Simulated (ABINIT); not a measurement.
# MoPd (P-6m2) in ABINIT: reference runs

How does MoPd come out in PBEsol? The cell is run as given.

Program: ABINIT 10.8.3 (patched build). These are calculated values, not measurements. Logs are shortened: lines on timing, memory, paths and dates and some standing lists are left out, and cuts for length are marked. The log counts tension as positive stress, the text compression.

## Step 1: The crystal as given

It takes space group P-6m2 (No. 187, hexagonal). The conventional cell has a = 2.794 Å, b = 2.794 Å, c = 4.566 Å, α = 90.00°, β = 90.00°, γ = 120.00°. Around Pd (site symmetry -6m2) lie 6 Pd at 2.79 Å and 6 Mo at 2.80 Å. Around Mo (site symmetry -6m2) lie 6 Mo at 2.79 Å and 6 Pd at 2.80 Å.

The cell comes from a database or a generator and needn't be the stable form of this composition.

## Step 2: Single point, PBEsol

run.abi

```
pp_dirpath "./"
pseudos "Pd.upf, Mo.upf"

acell 2.7938960766 2.7938960766 4.566371 Angstrom
rprim
     1.0000000000     0.0000000000     0.0000000000
    -0.5000000000     0.8660254038     0.0000000000
     0.0000000000     0.0000000000     1.0000000000
ntypat 2
znucl 46 42
natom 2
typat 1 2
xcart
    -0.0000000001     1.6130566520     0.0000000000
     1.3969480384     0.8065283259     2.2831855000 Angstrom

ecut 1115.666836 eV

kptopt 1
ngkpt 11 11 6
nshiftk 1
shiftk 0.0 0.0 0.0

ixc -116133

nband 20
occopt 3
tsmear 0.05 eV

nstep 100
tolvrs 1.0e-10

iomode 3
prtwf 0
prtden 0
prteig 0
prtebands 0
enunit 2
```

Potentials or basis: PseudoDojo NC SR PBEsol v0.4.1 standard.

Command:

```console
$ abinit run.abi > log 2>&1
```

run.abo:

```text
.Version 10.8.3 of ABINIT
 Symmetries : space group P-6 m 2 (#187); Bravais hP (primitive hexag.)
================================================================================
 Values of the parameters that define the memory need of the present run
     intxc =       0    ionmov =       0      iscf =       7    lmnmax =       6
     lnmax =       6     mgfft =      50  mpssoang =       3    mqgrid =    3001
     natom =       2  nloc_mem =       1    nspden =       1   nspinor =       1
    nsppol =       1      nsym =      12    n1xccc =    2501    ntypat =       2
    occopt =       3   xclevel =       2
       mpw =        2635          nfft =       51200          nkpt =          64
================================================================================
================================================================================

--------------------------------------------------------------------------------
------------- Echo of variables that govern the present computation ------------
--------------------------------------------------------------------------------
 -outvars: echo values of preprocessed input variables --------
            acell      5.2796984090E+00  5.2796984090E+00  8.6291905793E+00 Bohr
              amu      1.06420000E+02  9.59400000E+01
             ecut      4.10000000E+01 Hartree
           enunit           2
                       outvar_i_n : Printing only first  50 k-points.
              ixc     -116133
                       outvar_i_n : Printing only first  50 k-points.
         kptrlatt       11    0    0      0   11    0      0    0    6
          kptrlen      5.17751435E+01
            natom           2
            nband          20
            ngfft          32      32      50
             nkpt          64
            nstep         100
             nsym          12
           ntypat           2
                       prtocc : prtvol=0, do not print more k-points.
           occopt           3
           prtden           0
        prtebands           0
           prteig           0
            prtwf           0
            rprim      1.0000000000E+00  0.0000000000E+00  0.0000000000E+00
                      -5.0000000000E-01  8.6602540380E-01  0.0000000000E+00
                       0.0000000000E+00  0.0000000000E+00  1.0000000000E+00
          spgroup         187
           tolvrs      1.00000000E-10
           tsmear      1.83746611E-03 Hartree
            typat      1  2
                       outvars : Printing only first  50 k-points.
           xangst     -9.9999947149E-11  1.6130566520E+00  0.0000000000E+00
                       1.3969480382E+00  8.0652832603E-01  2.2831855000E+00
            xcart     -1.8897251272E-10  3.0482352979E+00  0.0000000000E+00
                       2.6398492043E+00  1.5241176490E+00  4.3145952896E+00
             xred      3.3333333331E-01  6.6666666669E-01  0.0000000000E+00
                       6.6666666664E-01  3.3333333336E-01  5.0000000000E-01
            znucl       46.00000   42.00000

================================================================================

 chkinp: Checking input parameters for consistency.

================================================================================
== DATASET  1 ==================================================================

--- !DatasetInfo
iteration_state: {dtset: 1, }
dimensions: {natom: 2, nkpt: 64, mband: 20, nsppol: 1, nspinor: 1, nspden: 1, mpw: 2635, }
cutoff_energies: {ecut:  41.0, pawecutdg:  -1.0, }
electrons: {nelect:   3.20000000E+01, charge:   0.00000000E+00, occopt:   3.00000000E+00, tsmear:   1.83746611E-03, }
meta: {optdriver: 0, ionmov: 0, optcell: 0, iscf: 7, paral_kgb: 0, }
...

 Real(R)+Recip(G) space primitive vectors, cartesian coordinates (Bohr,Bohr^-1):
 R(1)=  5.2796984  0.0000000  0.0000000  G(1)=  0.1894048  0.1093529  0.0000000
 R(2)= -2.6398492  4.5723529  0.0000000  G(2)=  0.0000000  0.2187058  0.0000000
 R(3)=  0.0000000  0.0000000  8.6291906  G(3)=  0.0000000  0.0000000  0.1158857
 Unit cell volume ucvol=  2.0831422E+02 bohr^3
 Angles (23,13,12)=  9.00000000E+01  9.00000000E+01  1.20000000E+02 degrees

 getcut: wavevector=  0.0000  0.0000  0.0000  ngfft=  32  32  50
         ecut(hartree)=     41.000   => boxcut(ratio)=   2.01022

--- Pseudopotential description ------------------------------------------------
- pspini: atom type   1  psp file is ./Pd.upf
12 -116133 2 -1 1238                          pspcod,pspxc,lmax,lloc,mmax
     nproj     2     2     2

- pspini: atom type   2  psp file is ./Mo.upf
12 -116133 2 -1 1640                          pspcod,pspxc,lmax,lloc,mmax
     nproj     2     2     2

   1.34791985E+03                                ecore*ucvol(ha*bohr**3)
--------------------------------------------------------------------------------

================================================================================

--- !BeginCycle
iteration_state: {dtset: 1, }
solver: {iscf: 7, nstep: 100, nline: 4, wfoptalg: 0, }
tolerances: {tolvrs: 1.00E-10, }
...

     iter   Etot(hartree)      deltaE(h)  residm     vres2
 ETOT  1  -203.30841711539    -2.033E+02 4.190E-01 1.481E+04
 ETOT  2  -200.95485957347     2.354E+00 1.232E-01 4.345E+04
 ETOT  3  -204.63969944691    -3.685E+00 6.577E-02 4.857E+03
 ETOT  4  -205.10483224680    -4.651E-01 7.220E-02 3.136E+02
 ETOT  5  -205.13194159551    -2.711E-02 1.758E-01 3.825E+01
 ETOT  6  -205.13296606333    -1.024E-03 1.773E-03 2.959E+01
 ETOT  7  -205.13546896213    -2.503E-03 1.440E-03 2.829E+00
 ETOT  8  -205.13574650511    -2.775E-04 8.364E-04 4.192E-02
 ETOT  9  -205.13575070343    -4.198E-06 3.538E-03 1.742E-03
 ETOT 10  -205.13575087607    -1.726E-07 6.207E-04 4.061E-06
 ETOT 11  -205.13575087646    -3.911E-10 1.772E-03 1.635E-07
 ETOT 12  -205.13575087648    -1.751E-11 2.072E-04 2.902E-11

 At SCF step   12       vres2   =  2.90E-11 < tolvrs=  1.00E-10 =>converged.

 Cartesian components of stress tensor (hartree/bohr^3)
  sigma(1 1)=  3.52261118E-04  sigma(3 2)=  0.00000000E+00
  sigma(2 2)=  3.52261117E-04  sigma(3 1)=  0.00000000E+00
  sigma(3 3)=  3.51029356E-04  sigma(2 1)=  0.00000000E+00

--- !ResultsGS
iteration_state: {dtset: 1, }
comment   : Summary of ground state results
lattice_vectors:
- [  5.2796984,   0.0000000,   0.0000000, ]
- [ -2.6398492,   4.5723529,   0.0000000, ]
- [  0.0000000,   0.0000000,   8.6291906, ]
lattice_lengths: [   5.27970,    5.27970,    8.62919, ]
lattice_angles: [ 90.000,  90.000, 120.000, ] # degrees, (23, 13, 12)
lattice_volume:   2.0831422E+02
convergence: {deltae: -1.751E-11, res2:  2.902E-11, residm:  2.072E-04, diffor: null, }
etotal    :  -2.05135751E+02
entropy   :   0.00000000E+00
fermie    :   5.44529839E-01
cartesian_stress_tensor: # hartree/bohr^3
- [  3.52261118E-04,   0.00000000E+00,   0.00000000E+00, ]
- [  0.00000000E+00,   3.52261117E-04,   0.00000000E+00, ]
- [  0.00000000E+00,   0.00000000E+00,   3.51029356E-04, ]
pressure_GPa:  -1.0352E+01
xred      :
- [  3.3333E-01,   6.6667E-01,   0.0000E+00, Pd]
- [  6.6667E-01,   3.3333E-01,   5.0000E-01, Mo]
cartesian_forces: # hartree/bohr
- [ -1.92445243E-28,  -1.83340219E-28,  -0.00000000E+00, ]
- [  1.92445243E-28,   1.83340219E-28,  -0.00000000E+00, ]
force_length_stats: {min:   2.65798434E-28, max:   2.65798434E-28, mean:   2.65798434E-28, }
...

 Integrated electronic density in atomic spheres:
 ------------------------------------------------
 Atom  Sphere_radius  Integrated_density
    1        2.00000         15.23758874
    2        2.00000         10.49260694
================================================================================

 ----iterations are completed or convergence reached----

 Mean square residual over all n,k,spin=   23.289E-08; max=  20.716E-05
 reduced coordinates (array xred) for    2 atoms
       0.333333333310      0.666666666691      0.000000000000
       0.666666666643      0.333333333357      0.500000000000
 rms dE/dt=  9.2118E-28; max dE/dt=  6.6054E-28; dE/dt below (all hartree)
    1      -0.000000000000      0.000000000000      0.000000000000
    2      -0.000000000000      0.000000000000      0.000000000000

 cartesian coordinates (angstrom) at end:
    1     -0.00000000010000     1.61305665200000     0.00000000000000
    2      1.39694803820000     0.80652832602908     2.28318550000000

 cartesian forces (hartree/bohr) at end:
    1     -0.00000000000000    -0.00000000000000    -0.00000000000000
    2      0.00000000000000     0.00000000000000    -0.00000000000000
 frms,max,avg= 1.5345880E-28 1.9244524E-28   0.000E+00  0.000E+00  0.000E+00 h/b

 cartesian forces (eV/Angstrom) at end:
    1     -0.00000000000000    -0.00000000000000    -0.00000000000000
    2      0.00000000000000     0.00000000000000    -0.00000000000000
 frms,max,avg= 7.8911686E-27 9.8959323E-27   0.000E+00  0.000E+00  0.000E+00 e/A
 length scales=  5.279698409022  5.279698409022  8.629190579288 bohr
              =  2.793896076600  2.793896076600  4.566371000000 angstroms
 Fermi (or HOMO) energy (hartree) =   0.54453   Average Vxc (hartree)=  -0.50529
 Eigenvalues (hartree) for nkpt=  64  k points:
 kpt#   1, nband= 20, wtk=  0.00138, kpt=  0.0000  0.0000  0.0000 (reduced coord)
  -2.57228   -1.69792   -1.32027   -1.30494   -1.30494   -0.74916   -0.72119   -0.72119
   0.26940    0.33838    0.42775    0.42775    0.45407    0.46371    0.46371    0.52321
   0.52321    0.56945    0.62627    0.62627
      occupation numbers for kpt#   1
   2.00000    2.00000    2.00000    2.00000    2.00000    2.00000    2.00000    2.00000
   2.00000    2.00000    2.00000    2.00000    2.00000    2.00000    2.00000    1.99998
   1.99998    0.00000    0.00000    0.00000
 prteigrs : prtvol=0 or 1, do not print more k-points.

 Fermi (or HOMO) energy (eV) =  14.81741   Average Vxc (eV)= -13.74963
 Eigenvalues (   eV  ) for nkpt=  64  k points:
 kpt#   1, nband= 20, wtk=  0.00138, kpt=  0.0000  0.0000  0.0000 (reduced coord)
 -69.99529  -46.20275  -35.92650  -35.50926  -35.50926  -20.38574  -19.62445  -19.62445
   7.33083    9.20771   11.63977   11.63977   12.35579   12.61832   12.61832   14.23729
  14.23729   15.49543   17.04178   17.04178
 prteigrs : prtvol=0 or 1, do not print more k-points.

--- !EnergyTerms
iteration_state     : {dtset: 1, }
comment             : Components of total free energy in Hartree
kinetic             :  6.75137757701611E+01
hartree             :  3.69397867619411E+01
xc                  : -3.06945945050006E+01
Ewald energy        : -1.58078839053108E+02
psp_core            :  6.47060884522306E+00
local_psp           : -1.36990535534462E+02
non_local_psp       :  9.70445870551208E+00
internal            : -2.05135339009734E+02
'-kT*entropy'       : -4.11866745669129E-04
total_energy        : -2.05135750876479E+02
total_energy_eV     : -5.58202814995921E+03
band_energy         : -1.39678520413210E+01
...

 Cartesian components of stress tensor (hartree/bohr^3)
  sigma(1 1)=  3.52261118E-04  sigma(3 2)=  0.00000000E+00
  sigma(2 2)=  3.52261117E-04  sigma(3 1)=  0.00000000E+00
  sigma(3 3)=  3.51029356E-04  sigma(2 1)=  0.00000000E+00

-Cartesian components of stress tensor (GPa)         [Pressure= -1.0352E+01 GPa]
- sigma(1 1)=  1.03638799E+01  sigma(3 2)=  0.00000000E+00
- sigma(2 2)=  1.03638799E+01  sigma(3 1)=  0.00000000E+00
- sigma(3 3)=  1.03276402E+01  sigma(2 1)=  0.00000000E+00

== END DATASET(S) ==============================================================
================================================================================

 -outvars: echo values of variables after computation  --------
            acell      5.2796984090E+00  5.2796984090E+00  8.6291905793E+00 Bohr
           etotal     -2.0513575088E+02
            fcart     -1.9244524350E-28 -1.8334021857E-28 -0.0000000000E+00
                       1.9244524350E-28  1.8334021857E-28 -0.0000000000E+00
            rprim      1.0000000000E+00  0.0000000000E+00  0.0000000000E+00
                      -5.0000000000E-01  8.6602540380E-01  0.0000000000E+00
                       0.0000000000E+00  0.0000000000E+00  1.0000000000E+00
           strten      3.5226111825E-04  3.5226111712E-04  3.5102935570E-04
                       0.0000000000E+00  0.0000000000E+00  0.0000000000E+00
           xangst     -9.9999947149E-11  1.6130566520E+00  0.0000000000E+00
                       1.3969480382E+00  8.0652832603E-01  2.2831855000E+00
             xred      3.3333333331E-01  6.6666666669E-01  0.0000000000E+00
                       6.6666666664E-01  3.3333333336E-01  5.0000000000E-01
 Calculation completed.
```

Run time: 92 s. Hardware: 1 thread of Arm Neoverse V2, shared host; peak memory 0.11 GiB.

What came out:

```
Free energy                                           : -5582.0281 eV
Pressure                                              : -10.4 GPa
Band gap on the k mesh                                : none (metal or under the smearing width)
Valence electrons inside the program's atomic spheres : Pd 15.24; Mo 10.49
```

Levels at points of the mesh, in eV from the Fermi level:
```
           k point  band 14  band 15  band 16  band 17  band 18  band 19
(0.00, 0.00, 0.00)    -2.20    -2.20    -0.58    -0.58     0.68     2.22
(0.00, 0.00, 0.50)    -2.42    -2.42    -1.85    -0.06    -0.06     2.18
```
